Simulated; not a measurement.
**FH₅N₃Nb: one molecule under many settings**

How do the results and run time of FH₅N₃Nb respond when the settings are drawn wide?

The runs use an electronic-structure code, Gaussian basis; the settings change from run to run.

1 further run of the same task is left out (for a known fault of the program).

## (1) The geometry

The structure was relaxed beforehand with PBE0-D4 in a triple-zeta def2 set. Nb takes a core potential in def2 sets; no spin-orbit term is included.

SMILES `[NH]=[Nb]([NH2])([NH2])[F]`, 10 atoms, charge 0, spin multiplicity 1.

Atoms are counted from 1 here; the program's logs count them from 0.

Bond lengths: N1–Nb2 1.745 Å, N1–H6 1.009 Å, Nb2–N3 1.974 Å, Nb2–N4 1.974 Å, Nb2–F5 1.897 Å, N3–H7 1.011 Å, N3–H8 1.008 Å, N4–H9 1.008 Å, N4–H10 1.011 Å. Angles: Nb2–N1–H6 167.4°, N1–Nb2–N3 105.3°, N1–Nb2–N4 105.3°, N1–Nb2–F5 114.4°, N3–Nb2–N4 112.1°, N3–Nb2–F5 109.9°, N4–Nb2–F5 109.8°, Nb2–N3–H7 124.0°, Nb2–N3–H8 125.7°, H7–N3–H8 110.0°, Nb2–N4–H9 125.8°, Nb2–N4–H10 124.0°, H9–N4–H10 110.0°.

## (2) r2SCANh/def2-SVPD

This run has multiplicity 3, D4 dispersion.

in.yaml reads:

```yaml
crystal:
  periodic: [false, false, false]
  atoms:
    - {symbol: N, position_ang: [-1.169050, 1.190314, 0.723638]}
    - {symbol: Nb, position_ang: [-0.388926, 0.037618, -0.329656]}
    - {symbol: N, position_ang: [-0.187271, -1.600967, 0.752216]}
    - {symbol: N, position_ang: [1.352916, 0.845762, -0.786623]}
    - {symbol: F, position_ang: [-1.353899, -0.352120, -1.915398]}
    - {symbol: H, position_ang: [-1.776663, 1.856746, 1.175331]}
    - {symbol: H, position_ang: [0.310249, -2.424951, 0.442603]}
    - {symbol: H, position_ang: [-0.472582, -1.711304, 1.712657]}
    - {symbol: H, position_ang: [1.695883, 1.733198, -0.453682]}
    - {symbol: H, position_ang: [2.072443, 0.374503, -1.318186]}
basis:
  gaussian: {orbitals: def2-SVPD}
magnetization: {spin_polarized: true, initial_magnetization: 2}
hamiltonian: {xc: {name: r2SCANh}, dispersion: d4}
```

The run is started by

```
$ dft run in.yaml --threads 4 --pin off --events-out ev --progress --plain --max-ram 10444MiB
```

Output:

```text
Functional definition: r2SCANh
  name "r2SCANh"
  cite "Bursch, Neugebauer, Ehlert & Grimme, J. Chem. Phys. 156, 134105 (2022) doi:10.1063/5.0086040"
  cite "Furness, Kaplan, Ning, Perdew & Sun, J. Phys. Chem. Lett. 11, 8208 (2020) doi:10.1021/acs.jpclett.0c02405"
  cite "Furness, Kaplan, Ning, Perdew & Sun, J. Phys. Chem. Lett. 11, 9248 (2020) doi:10.1021/acs.jpclett.0c03077"
  parent r2scan
  parameter a = 0.1
  parameter k0 = 0.174
  parameter k1 = 0.065
  parameter a1 = 4.9479
  exchange = (1 - a)*r2scan_x(k0 = k0, k1 = k1, a1 = a1) + a*exact_x
  correlation = r2scan_c
1307 factors; their error is unknown
mean field evaluation 1: about -8793.8276 eV, gradient 6.3e1 eV
mean field evaluation 2: about -8718.2642 eV, gradient 1.2e2 eV
mean field evaluation 4: about -8805.9005 eV, gradient 2.9e1 eV
mean field evaluation 8: about -8809.9523 eV, gradient 4.5e0 eV
mean field evaluation 16: about -8810.0750 eV, gradient 8.3e-2 eV
mean field evaluation 32: about -8810.0751 eV, gradient 4.7e-4 eV
mean field evaluation 64: about -8809.5793 eV, gradient 5.1e0 eV
mean field -8810.07506929 eV, -323.7642871132 hartree, gradient 7.9e-6 eV, S^2 2.007564; 9 other end points of the search recorded, 0 dependent functions left out
reference -8810.07509494 eV, -323.7642880558 hartree; 25, 23 occupied and 132, 134 virtual orbitals, 1307 factors
Total energy: -8810.13306259 eV, -323.7664183276 hartree
```

It took 41 s on 4 threads of Arm Neoverse V1, shared host; peak memory 0.79 GiB.

⟨S²⟩ 2.008.

## (3) wB97X-V/def2-SVP

Options: charge +1, multiplicity 2, restricted open-shell orbitals, atoms shaken by 0.15 Å.

in.yaml reads:

```yaml
crystal:
  periodic: [false, false, false]
  atoms:
    - {symbol: N, position_ang: [-0.925416, 1.258411, 0.707173]}
    - {symbol: Nb, position_ang: [-0.339611, 0.045896, -0.167365]}
    - {symbol: N, position_ang: [0.175174, -1.546230, 0.949844]}
    - {symbol: N, position_ang: [1.532253, 0.879047, -0.567984]}
    - {symbol: F, position_ang: [-1.554877, -0.244008, -2.216564]}
    - {symbol: H, position_ang: [-1.755982, 1.876649, 1.081803]}
    - {symbol: H, position_ang: [0.180848, -2.311379, 0.574198]}
    - {symbol: H, position_ang: [-0.590223, -1.937719, 1.575789]}
    - {symbol: H, position_ang: [1.660558, 1.779016, -0.420360]}
    - {symbol: H, position_ang: [1.927678, 0.430909, -1.447671]}
basis:
  gaussian: {orbitals: def2-SVP}
total_charge: 1
magnetization: {spin_polarized: false, initial_magnetization: 1}
hamiltonian: {xc: {name: wB97X-V}}
```

The command is unchanged.

Output, cut to the lines that bear on the results:

```text
Functional definition: wB97X-V
  name "wB97X-V"
  cite "Mardirossian & Head-Gordon, Phys. Chem. Chem. Phys. 16, 9904 (2014) doi:10.1039/C3CP54374A"
  cite "Becke, J. Chem. Phys. 107, 8554 (1997) doi:10.1063/1.475007"
  cite "Vydrov & Van Voorhis, J. Chem. Phys. 133, 244103 (2010) doi:10.1063/1.3521275"
[...]
      + integral(e_c_pw_opposite_spin*poly(b97_u_opposite, cos0, cos1)) + vv10(b, c)
1140 factors; integrals over basis functions are off by at most 1.2e-3 eV
300 factors; integrals over basis functions are off by at most 6.4e-6 eV
[...]
mean field -8799.81947047 eV, -323.3874008078 hartree, gradient 6.0e-5 eV, S^2 0.750000; 2 other end points of the search recorded, 0 dependent functions left out
reference -8799.81946642 eV, -323.3874006591 hartree; 24, 23 occupied and 88, 89 virtual orbitals, 1140 factors
Total energy: -8799.81946642 eV, -323.3874006591 hartree
```

Wall time 18 s (4 threads of Arm Neoverse V1, shared host); peak memory 0.59 GiB.

## (4) PBEsol/STO-3G

This run has atoms shaken by 0.03 Å, a grid of angular degree 23.

in.yaml reads:

```yaml
crystal:
  periodic: [false, false, false]
  atoms:
    - {symbol: N, position_ang: [-1.171833, 1.200184, 0.680094]}
    - {symbol: Nb, position_ang: [-0.383162, 0.001306, -0.328105]}
    - {symbol: N, position_ang: [-0.199454, -1.568972, 0.732581]}
    - {symbol: N, position_ang: [1.380000, 0.833096, -0.765844]}
    - {symbol: F, position_ang: [-1.337987, -0.360903, -1.947046]}
    - {symbol: H, position_ang: [-1.793482, 1.893200, 1.162915]}
    - {symbol: H, position_ang: [0.307993, -2.432540, 0.402986]}
    - {symbol: H, position_ang: [-0.477530, -1.753025, 1.693870]}
    - {symbol: H, position_ang: [1.684427, 1.758049, -0.511460]}
    - {symbol: H, position_ang: [1.987522, 0.354724, -1.284956]}
basis:
  gaussian: {orbitals: STO-3G, final_grid: {core_spheres: 8, valence_spheres: 7, degree: 23}}
hamiltonian: {xc: {name: PBEsol}}
output: {forces: true}
```

Same command.

Output, cut to the lines that bear on the results:

```text
Functional definition: PBEsol
  name "PBEsol"
  cite "Perdew et al., Phys. Rev. Lett. 100, 136406 (2008) doi:10.1103/PhysRevLett.100.136406"
  cite "Perdew, Burke & Ernzerhof, Phys. Rev. Lett. 77, 3865 (1996) doi:10.1103/PhysRevLett.77.3865"
  parent pbesol
[...]
680 factors; integrals over basis functions are off by at most 2.3e-4 eV
[...]
mean field -108238.22007787 eV, -3977.6812213609 hartree, gradient 1.5e-5 eV, S^2 0.000000; 0 other end points of the search recorded, 0 dependent functions left out
[...]
reference -108238.22010265 eV, -3977.6812222718 hartree; 38, 38 occupied and 14, 14 virtual orbitals, 680 factors
Total energy: -108238.22010265 eV, -3977.6812222718 hartree
Atom 0 at    -1.171833     1.200184     0.680094 Å, force     0.752311    -1.436637    -0.856788 eV/Å
Atom 1 at    -0.383162     0.001306    -0.328105 Å, force    -0.935261     2.298602    -2.755986 eV/Å
Atom 2 at    -0.199454    -1.568972     0.732581 Å, force     0.532412    -0.942822    -0.944284 eV/Å
Atom 3 at     1.380000     0.833096    -0.765844 Å, force    -7.233680     1.172051     3.894675 eV/Å
Atom 4 at    -1.337987    -0.360903    -1.947046 Å, force     1.549633     0.545984     2.724268 eV/Å
Atom 5 at    -1.793482     1.893200     1.162915 Å, force    -0.442330     0.489431     0.207099 eV/Å
Atom 6 at     0.307993    -2.432540     0.402986 Å, force     0.028488    -0.000103    -0.061751 eV/Å
Atom 7 at    -0.477530    -1.753025     1.693870 Å, force    -0.484117    -0.211243     1.639736 eV/Å
Atom 8 at     1.684427     1.758049    -0.511460 Å, force     0.829535     1.638191     0.386652 eV/Å
Atom 9 at     1.987522     0.354724    -1.284956 Å, force     5.403010    -3.553453    -4.233621 eV/Å
Dipole moment:     0.221595    -0.224485     0.037818 e Å
```

It took 0.7 s on 4 threads of Arm Neoverse V1, shared host.

Largest force 8.299 eV/Å, dipole 1.53 D.

## (5) wB97X-V/cc-pVTZ-DK

Set apart from the defaults: multiplicity 3, the search for lower states set to light.

in.yaml reads:

```yaml
crystal:
  periodic: [false, false, false]
  atoms:
    - {symbol: N, position_ang: [-1.169050, 1.190314, 0.723638]}
    - {symbol: Nb, position_ang: [-0.388926, 0.037618, -0.329656]}
    - {symbol: N, position_ang: [-0.187271, -1.600967, 0.752216]}
    - {symbol: N, position_ang: [1.352916, 0.845762, -0.786623]}
    - {symbol: F, position_ang: [-1.353899, -0.352120, -1.915398]}
    - {symbol: H, position_ang: [-1.776663, 1.856746, 1.175331]}
    - {symbol: H, position_ang: [0.310249, -2.424951, 0.442603]}
    - {symbol: H, position_ang: [-0.472582, -1.711304, 1.712657]}
    - {symbol: H, position_ang: [1.695883, 1.733198, -0.453682]}
    - {symbol: H, position_ang: [2.072443, 0.374503, -1.318186]}
basis:
  gaussian: {orbitals: cc-pVTZ-DK}
magnetization: {spin_polarized: true, initial_magnetization: 2}
hamiltonian: {xc: {name: wB97X-V}}
scf: {lower_state_search: light}
```

Launched as before.

Output, cut to the lines that bear on the results:

```text
Functional definition: wB97X-V
  name "wB97X-V"
  cite "Mardirossian & Head-Gordon, Phys. Chem. Chem. Phys. 16, 9904 (2014) doi:10.1039/C3CP54374A"
  cite "Becke, J. Chem. Phys. 107, 8554 (1997) doi:10.1063/1.475007"
  cite "Vydrov & Van Voorhis, J. Chem. Phys. 133, 244103 (2010) doi:10.1063/1.3521275"
[...]
      + integral(e_c_pw_opposite_spin*poly(b97_u_opposite, cos0, cos1)) + vv10(b, c)
1660 factors; their error is unknown
319 factors; integrals over basis functions are off by at most 3.6e-5 eV
[...]
mean field -111199.30060656 eV, -4086.4989236980 hartree, gradient 4.5e-6 eV, S^2 2.004314; 6 other end points of the search recorded, 0 dependent functions left out
reference -111199.30060367 eV, -4086.4989235919 hartree; 39, 37 occupied and 228, 230 virtual orbitals, 1660 factors
Total energy: -111199.30060367 eV, -4086.4989235919 hartree
Relativity: scalar
```

Run time: 1.8 min. Hardware: 4 threads of Arm Neoverse V1, shared host; peak memory 2.2 GiB.

⟨S²⟩ 2.004.

## (6) HSE06/x2c-TZVPPall

Set apart from the defaults: D3(BJ) dispersion.

Changes to in.yaml since step 5:

```diff
@@ -14,5 +14,4 @@
 basis:
-  gaussian: {orbitals: cc-pVTZ-DK}
-magnetization: {spin_polarized: true, initial_magnetization: 2}
-hamiltonian: {xc: {name: wB97X-V}}
-scf: {lower_state_search: light}
+  gaussian: {orbitals: x2c-TZVPPall}
+hamiltonian: {xc: {name: HSE06}, dispersion: d3bj}
+output: {forces: true}
```

The command is unchanged.

Output, cut to the lines that bear on the results:

```text
Functional definition: HSE06
  name "HSE06"
  cite "Heyd, Scuseria & Ernzerhof, J. Chem. Phys. 118, 8207 (2003) doi:10.1063/1.1564060"
  cite "Krukau, Vydrov, Izmaylov & Scuseria, J. Chem. Phys. 125, 224106 (2006) doi:10.1063/1.2404663"
  cite "Heyd & Scuseria, J. Chem. Phys. 120, 7274 (2004) doi:10.1063/1.1668634"
  cite "Ernzerhof & Perdew, J. Chem. Phys. 109, 3313 (1998) doi:10.1063/1.476928"
  cite "Perdew, Burke & Ernzerhof, Phys. Rev. Lett. 77, 3865 (1996) doi:10.1103/PhysRevLett.77.3865"
  parent pbe
[...]
  # The whole range is PBE's own exchange, as in plane waves. The composition of these papers is wPBEh.
[...]
1575 factors; their error is unknown
121 factors; integrals over basis functions are off by at most 7.0e-7 eV
[...]
Relativity: scalar
Atom 0 at    -1.169050     1.190314     0.723638 Å, force     0.091853    -0.116662    -0.097661 eV/Å
Atom 1 at    -0.388926     0.037618    -0.329656 Å, force    -0.109242     0.102294     0.060285 eV/Å
Atom 2 at    -0.187271    -1.600967     0.752216 Å, force     0.000965     0.004556    -0.004239 eV/Å
Atom 3 at     1.352916     0.845762    -0.786623 Å, force    -0.003625    -0.002913     0.001580 eV/Å
Atom 4 at    -1.353899    -0.352120    -1.915398 Å, force     0.033367     0.009015     0.047767 eV/Å
Atom 5 at    -1.776663     1.856746     1.175331 Å, force    -0.005779    -0.000777    -0.006480 eV/Å
Atom 6 at     0.310249    -2.424951     0.442603 Å, force    -0.008399     0.012392     0.008047 eV/Å
Atom 7 at    -0.472582    -1.711304     1.712657 Å, force     0.007514    -0.005795    -0.011731 eV/Å
Atom 8 at     1.695883     1.733198    -0.453682 Å, force     0.003539    -0.012658    -0.007339 eV/Å
Atom 9 at     2.072443     0.374503    -1.318186 Å, force    -0.010193     0.010549     0.009770 eV/Å
Dipole moment:     0.433381    -0.093542     0.284781 e Å
```

Wall time 8.5 s (4 threads of Arm Neoverse V1, shared host); peak memory 1 GiB.

Largest force 0.178 eV/Å, dipole 2.53 D.

## (7) BLYP/STO-3G

Options: charge +1, multiplicity 2, a grid of angular degree 11, a point charge of 2.00 e beside it, relativity set to none.

Changes to in.yaml since step 6:

```diff
@@ -14,4 +14,6 @@
 basis:
-  gaussian: {orbitals: x2c-TZVPPall}
-hamiltonian: {xc: {name: HSE06}, dispersion: d3bj}
+  gaussian: {orbitals: STO-3G, final_grid: {core_spheres: 5, valence_spheres: 4, degree: 11}, point_charges: [{charge: 2.00, position_ang: [5.534, 0.422, -0.213]}]}
+total_charge: 1
+magnetization: {spin_polarized: true, initial_magnetization: 1}
+hamiltonian: {xc: {name: BLYP}, pseudopotentials: {relativity: none}}
 output: {forces: true}
```

The command is unchanged.

Output, cut to the lines that bear on the results:

```text
Functional definition: BLYP
  name "BLYP"
  cite "Becke, Phys. Rev. A 38, 3098 (1988) doi:10.1103/PhysRevA.38.3098"
  cite "Lee, Yang & Parr, Phys. Rev. B 37, 785 (1988) doi:10.1103/PhysRevB.37.785"
[...]
680 factors; integrals over basis functions are off by at most 2.3e-4 eV
[...]
mean field -108324.38503698 eV, -3980.8477252038 hartree, gradient 1.8e-5 eV, S^2 0.762158; 6 other end points of the search recorded, 0 dependent functions left out
[...]
reference -108324.38552409 eV, -3980.8477431047 hartree; 38, 37 occupied and 14, 15 virtual orbitals, 680 factors
Total energy: -108324.38552409 eV, -3980.8477431047 hartree
Atom 0 at    -1.169050     1.190314     0.723638 Å, force     1.359318    -1.081201    -0.635484 eV/Å
Atom 1 at    -0.388926     0.037618    -0.329656 Å, force    -2.664735    -0.652457    -3.908080 eV/Å
Atom 2 at    -0.187271    -1.600967     0.752216 Å, force     0.308256     1.942050    -1.377321 eV/Å
Atom 3 at     1.352916     0.845762    -0.786623 Å, force    -1.669190    -1.418546     1.144286 eV/Å
Atom 4 at    -1.353899    -0.352120    -1.915398 Å, force     1.456746     0.644300     2.282717 eV/Å
Atom 5 at    -1.776663     1.856746     1.175331 Å, force    -2.003397     2.170358     1.477858 eV/Å
Atom 6 at     0.310249    -2.424951     0.442603 Å, force     0.962860    -2.614676    -0.764645 eV/Å
Atom 7 at    -0.472582    -1.711304     1.712657 Å, force    -0.835601    -0.598987     2.850491 eV/Å
Atom 8 at     1.695883     1.733198    -0.453682 Å, force     0.639751     2.568604     0.379409 eV/Å
Atom 9 at     2.072443     0.374503    -1.318186 Å, force     1.646075    -1.014797    -1.512309 eV/Å
Dipole moment:    -0.000762    -0.316429     0.408027 e Å
```

It took 3.1 s on 4 threads of Arm Neoverse V1, shared host.

Largest force 4.775 eV/Å, ⟨S²⟩ 0.762.

## (8) B3LYP5/def2-TZVPD

Options: charge -1, multiplicity 2.

Changes to in.yaml since step 7:

```diff
@@ -14,6 +14,5 @@
 basis:
-  gaussian: {orbitals: STO-3G, final_grid: {core_spheres: 5, valence_spheres: 4, degree: 11}, point_charges: [{charge: 2.00, position_ang: [5.534, 0.422, -0.213]}]}
-total_charge: 1
+  gaussian: {orbitals: def2-TZVPD}
+total_charge: -1
 magnetization: {spin_polarized: true, initial_magnetization: 1}
-hamiltonian: {xc: {name: BLYP}, pseudopotentials: {relativity: none}}
-output: {forces: true}
+hamiltonian: {xc: {name: B3LYP5}}
```

Launched as before.

Output, cut to the lines that bear on the results:

```text
Functional definition: B3LYP5
  name "B3LYP5"
  cite "Stephens, Devlin, Chabalowski & Frisch, J. Phys. Chem. 98, 11623 (1994) doi:10.1021/j100096a001"
  cite "Becke, Phys. Rev. A 38, 3098 (1988) doi:10.1103/PhysRevA.38.3098"
  cite "Lee, Yang & Parr, Phys. Rev. B 37, 785 (1988) doi:10.1103/PhysRevB.37.785"
  cite "Vosko, Wilk & Nusair, Can. J. Phys. 58, 1200 (1980) doi:10.1139/p80-159"
[...]
1360 factors; their error is unknown
[...]
mean field -8822.08522167 eV, -324.2056520724 hartree, gradient 1.8e-6 eV, S^2 0.750191; 10 other end points of the search recorded, 0 dependent functions left out
reference -8822.08549712 eV, -324.2056621950 hartree; 25, 24 occupied and 211, 212 virtual orbitals, 1360 factors
Total energy: -8822.08549712 eV, -324.2056621950 hartree
```

Wall time 31 s (4 threads of Arm Neoverse V1, shared host); peak memory 1.1 GiB.

⟨S²⟩ 0.750.

## (9) B97M-V/def2-TZVP

This run has atoms shaken by 0.08 Å, high accuracy.

in.yaml reads:

```yaml
crystal:
  periodic: [false, false, false]
  atoms:
    - {symbol: N, position_ang: [-1.184835, 1.178785, 0.642137]}
    - {symbol: Nb, position_ang: [-0.411749, 0.054945, -0.283331]}
    - {symbol: N, position_ang: [-0.098801, -1.787233, 0.714436]}
    - {symbol: N, position_ang: [1.308066, 0.917511, -0.828670]}
    - {symbol: F, position_ang: [-1.265274, -0.229520, -1.923653]}
    - {symbol: H, position_ang: [-1.747134, 1.936850, 1.211653]}
    - {symbol: H, position_ang: [0.316858, -2.370401, 0.434395]}
    - {symbol: H, position_ang: [-0.497743, -1.723161, 1.659577]}
    - {symbol: H, position_ang: [1.734615, 1.741535, -0.528868]}
    - {symbol: H, position_ang: [1.907013, 0.296926, -1.429214]}
basis:
  gaussian: {orbitals: def2-TZVP}
hamiltonian: {xc: {name: B97M-V}}
accuracy: high
output: {forces: true}
```

The command is unchanged.

Output, cut to the lines that bear on the results:

```text
Functional definition: B97M-V
  name "B97M-V"
  cite "Mardirossian & Head-Gordon, J. Chem. Phys. 142, 074111 (2015) doi:10.1063/1.4907719"
  cite "Becke, J. Chem. Phys. 107, 8554 (1997) doi:10.1063/1.475007"
  cite "Vydrov & Van Voorhis, J. Chem. Phys. 133, 244103 (2010) doi:10.1063/1.3521275"
  # Of w^i u^j: cxij and so on, Table III.
[...]
  gx(w, u) = cx00 + cx01*u + cx02*u^2 + (cx10 + cx11*u)*w
  gss(w, u) = css00 + css02*u^2 + css10*w + (css32*w^3 + css42*w^4)*u^2
  gos(w, u) = cos00 + cos01*u + cos03*u^3 + cos10*w + cos32*w^3*u^2
[...]
      + integral(e_c_pw_mod_opposite_spin*gos(b97_w_opposite, b97_u_opposite)) + vv10(b, c)
3497 factors; integrals over basis functions are off by at most 3.6e-8 eV
[...]
mean field -8822.14377267 eV, -324.2078037817 hartree, gradient 2.5e-8 eV, S^2 0.000000; 0 other end points of the search recorded, 0 dependent functions left out
[...]
Atom 0 at    -1.184835     1.178785     0.642137 Å, force    -4.536523     6.234474     5.560183 eV/Å
Atom 1 at    -0.411749     0.054945    -0.283331 Å, force     4.320631    -5.256660    -3.157261 eV/Å
Atom 2 at    -0.098801    -1.787233     0.714436 Å, force   -14.599977    21.873897     8.691860 eV/Å
Atom 3 at     1.308066     0.917511    -0.828670 Å, force    -0.602181    -2.603204    -0.913261 eV/Å
Atom 4 at    -1.265274    -0.229520    -1.923653 Å, force    -0.580184    -0.149692    -0.582636 eV/Å
Atom 5 at    -1.747134     1.936850     1.211653 Å, force     1.603607    -2.255769    -1.732264 eV/Å
Atom 6 at     0.316858    -2.370401     0.434395 Å, force    13.158602   -19.152656    -7.996977 eV/Å
Atom 7 at    -0.497743    -1.723161     1.659577 Å, force     0.925115    -1.113062    -1.037801 eV/Å
Atom 8 at     1.734615     1.741535    -0.528868 Å, force     0.890417     1.066794     0.197199 eV/Å
Atom 9 at     1.907013     0.296926    -1.429214 Å, force    -0.579506     1.355878     0.970957 eV/Å
Dipole moment:     0.291338     0.122957     0.338638 e Å
```

It took 59 s on 4 threads of Arm Neoverse V1, shared host; peak memory 1.3 GiB.

Largest force 27.698 eV/Å, dipole 2.23 D.

## (10) All runs side by side

```tsv
level	charge	multiplicity	geometry	functions	energy (eV)	time
r2SCANh/def2-SVPD	0	3	relaxed	157	-8810.133	41 s
wB97X-V/def2-SVP	1	2	shaken	112	-8799.819	18 s
PBEsol/STO-3G	0	1	shaken	52	-108238.220	0.7 s
wB97X-V/cc-pVTZ-DK	0	3	relaxed	267	-111199.301	1.8 min
HSE06/x2c-TZVPPall	0	1	relaxed	273	-111199.566	8.5 s
BLYP/STO-3G	1	2	relaxed, point charge	52	-108324.386	3.1 s
B3LYP5/def2-TZVPD	-1	2	relaxed	236	-8822.085	31 s
B97M-V/def2-TZVP	0	1	shaken	194	-8822.144	59 s
```

## (11) Outcome

| quantity | value |
| --- | --- |
| runs | 8 |
| quickest | PBEsol/STO-3G, 0.7 s |
| slowest | wB97X-V/cc-pVTZ-DK, 1.8 min |

In words: The runs differ in state or geometry as well as level, so their energies can't be set against each other. wB97X-V/cc-pVTZ-DK took 154 times as long as PBEsol/STO-3G. The jobs differ in tasks and options as well as level. At the PBE0-D4/def2-TZVP geometry and in the same state, runs without warnings or point charges leave forces up to 0.18 eV/Å (HSE06/x2c-TZVPPall), against 27.7 eV/Å where the atoms were moved.
